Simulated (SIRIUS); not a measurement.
CaCl2 (Hydrophilite) under changes of volume

One of the cells (28.086 Å³/atom); the others are scaled copies at fixed shape and fractional positions:

```
CELL_PARAMETERS angstrom
6.24000 0.00000 0.00000
0.00000 6.43000 0.00000
0.00000 0.00000 4.20000
ATOMIC_POSITIONS crystal
Ca 0.50000 0.50000 0.50000
Ca 0.00000 0.00000 0.00000
Cl 0.22500 0.82500 0.50000
Cl 0.77500 0.17500 0.50000
Cl 0.72500 0.67500 0.00000
Cl 0.27500 0.32500 0.00000
```

```yaml
Program: SIRIUS 7.12.0
Functional: LDA
Potentials_or_basis: all-electron FP-LAPW
Cutoff: 158 eV
Basis: apw+lo standard
k_mesh: 5 × 4 × 6
Occupations: fermi-dirac, width 0.05 eV
Spin: no spin polarisation
```

```csv
volume (Å³/atom),energy over the lowest point (meV/atom),gap on the mesh (eV)
26.401,0.00,5.13
26.963,?,?
27.525,9.64,5.12
28.086,18.19,5.11
28.648,28.82,5.10
29.210,41.29,5.05
29.771,55.42,4.98
```

What does the run at 26.963 Å³/atom give?

Energy over the lowest point 3.54 meV/atom; gap on the mesh 5.13 eV.

Worked out: A Birch-Murnaghan fit of order 3 (a polynomial in V^(-2/3)) to the other rows has its minimum at 26.04 Å³/atom, just outside them, with B0 = V·E''(V) = 43 GPa and B' = 4.7 at fixed shape and positions, which overstates the stiffness. It gives 3.48 meV/atom at 26.963 Å³/atom, against the run's 3.54. 

Energies are extrapolated to zero smearing.

Caveats: an odd mesh through Γ misses points on the zone boundary, where band edges often lie.

Timing: 7 timed runs behind this (LDA equation of state; inputs of 6 atoms) took 3.7 to 4.9 min of wall time each (median 4.3 min), on 2 threads of Arm Neoverse V2. The hosts were shared with other jobs.
